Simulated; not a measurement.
Debugging a check of forces and pressure against finite differences of AgBiTeSe (distorted cell) (the Python package of the program (0.2.0)).

The script, `fdcheck_agbitese.py`:
```python
import argparse

import dft as az
import numpy as np

parser = argparse.ArgumentParser(description="Do the forces of AgBiTeSe match the slope of the free energy, distorted.")
parser.add_argument("--xc", default="r2scan", help="exchange-correlation functional")
parser.add_argument("--vdw", default="d4", help="dispersion correction")
parser.add_argument("--occupations", default="fixed", help="how the bands are filled")
parser.add_argument("--cutoff", type=float, default=650.0, help="plane-wave cutoff (eV)")
parser.add_argument("--kgrid", type=int, nargs=3, default=[4, 4, 2], help="k-point sampling")
parser.add_argument("--scf-tol", type=float, required=True, help="SCF tolerance (eV)")
args = parser.parse_args()

vectors0 = np.array([
    [4.28167, 0.02165, -0.10824],
    [0.02165, 4.15478, 0.04503],
    [-0.16207, 0.06742, 6.40528],
])
sites = [
    ("Ag", (0.00151, 0.99746, 0.00795)),
    ("Bi", (0.51507, 0.50318, 0.51331)),
    ("Te", (0.48943, 0.5125, 0.00016)),
    ("Se", (0.98028, 0.00649, 0.49975)),
]


def build(cell):
    crystal = az.Crystal(lattice=az.Lattice.of(cell))
    for symbol, position in sites:
        crystal = crystal.atom(symbol, position)
    return crystal

def solve(crystal):
    return (
        crystal.calculation()
        .functional(args.xc, dispersion=args.vdw)
        .occupations(args.occupations)
        .basis(args.cutoff, xc_grid=2)
        .kpoints(*args.kgrid)
        .scf(tolerance=args.scf_tol)
        .forces()
        .stress()
        .run(threads=1)
    ).report


centre = solve(build(vectors0))
start = build(vectors0)
print(f"force on atom 1 along z: analytic {centre['forces_ev_ang'][1][2]:.4f} eV/A")
for h in (0.004, 0.016):
    shift = np.eye(3)[2] * h @ np.linalg.inv(vectors0)
    plus, minus = (solve(start.move(1, to=np.array(sites[1][1]) + sign * shift))["lagrangian_ev"] for sign in (1, -1))
    print(f"  step {h} A: numerical {-(plus - minus) / (2 * h):.4f} eV/A")
volume = abs(np.linalg.det(vectors0))
larger, smaller = (solve(build(vectors0 * (1 + sign * 0.005) ** (1 / 3)))["lagrangian_ev"] for sign in (1, -1))
numerical = -(larger - smaller) / (0.01 * volume) * 160.21766
print(f"pressure: analytic {np.trace(centre['stress_gpa']) / 3:.3f}, numerical {numerical:.3f} GPa")
```

```console
$ python fdcheck_agbitese.py --scf-tol 1e-09
DeckWarning: output.stress: scf.convergence.dr2_threshold = 1e-9 eV is looser than the 4e-10 eV advised for a printed stress (1e-10 eV for each atom of the cell: 4). What an SCF threshold leaves in a stress goes as its square root, and in the free energy as [...]
RunWarning: iter 1: σ=0 fill of 33 bands saw a band overlap (occupied 9.5418 eV > unoccupied 9.4023 eV) — on an unconverged iterate often a transient of an unconverged empty band; one that stands at the close is told there (band_overlap_at_count); if the run [...]
RunWarning: the bands overlap at the fill by count (33 filled at each k-point of a channel): the highest filled level, 9.716092 eV at k-index 6, stands 0.2833 eV over the lowest empty one, 9.432818 eV at k-index 5, so that a fill of the lowest levels lies [...]
force on atom 1 along z: analytic 0.6659 eV/A
  step 0.004 A: numerical 0.6657 eV/A
  step 0.016 A: numerical 0.6630 eV/A
pressure: analytic -2.294, numerical -2.293 GPa
```
(Warnings from the package without file and line, shortened, repeats left out.)

No error stopped it. What is wrong with the input all the same?

The fault: fixed occupations, though the bands overlap at this level of theory. The correction:

```diff
--- before
+++ after
@@ -8,6 +8,7 @@
 parser.add_argument("--vdw", default="d4", help="dispersion correction")
-parser.add_argument("--occupations", default="fixed", help="how the bands are filled")
+parser.add_argument("--occupations", default="fermi_dirac", help="how the bands are filled")
+parser.add_argument("--width-ev", type=float, default=0.1, help="smearing width (eV)")
 parser.add_argument("--cutoff", type=float, default=650.0, help="plane-wave cutoff (eV)")
-parser.add_argument("--kgrid", type=int, nargs=3, default=[4, 4, 2], help="k-point sampling")
-parser.add_argument("--scf-tol", type=float, required=True, help="SCF tolerance (eV)")
+parser.add_argument("--kgrid", type=int, nargs=3, required=True, help="k-point sampling")
+parser.add_argument("--scf-tol", type=float, default=1e-09, help="SCF tolerance (eV)")
 args = parser.parse_args()
@@ -37,3 +38,3 @@
         .functional(args.xc, dispersion=args.vdw)
-        .occupations(args.occupations)
+        .occupations(args.occupations, width=args.width_ev)
         .basis(args.cutoff, xc_grid=2)
```

With that change:

Output of `python fdcheck_agbitese.py --kgrid 4 4 2`:
```text
DeckWarning: output.stress: scf.convergence.dr2_threshold = 1e-9 eV is looser than the 4e-10 eV advised for a printed stress (1e-10 eV for each atom of the cell: 4). What an SCF threshold leaves in a stress goes as its square root, and in the free energy as the threshold itself, and one threshold admits the most on a [...]
force on atom 1 along z: analytic 0.3574 eV/A
  step 0.004 A: numerical 0.3573 eV/A
  step 0.016 A: numerical 0.3564 eV/A
pressure: analytic -2.189, numerical -2.188 GPa
```
(Warnings from the package without file and line, shortened.)

Notes:
- Dispersion corrections can be off by several per cent in the lattices of metals, and by several GPa in the pressure at a fixed cell.
- The mesh is modest for a metal, so energies can be off by several to tens of meV an atom and pressures by half a GPa or more; differences at equal mesh fare better.
- Pressure is positive in compression.
- Spin-orbit coupling, which matters for elements this heavy, is left out.
- The cell is a database structure, distorted on purpose.
- The central difference errs as the square of the step, so the shorter step is the fairer test; what remains comes from the finite grid and the SCF threshold.
- It ran for 2.5 min on 1 thread of Arm Neoverse V2, on a shared host, peak memory 0.6 GiB.
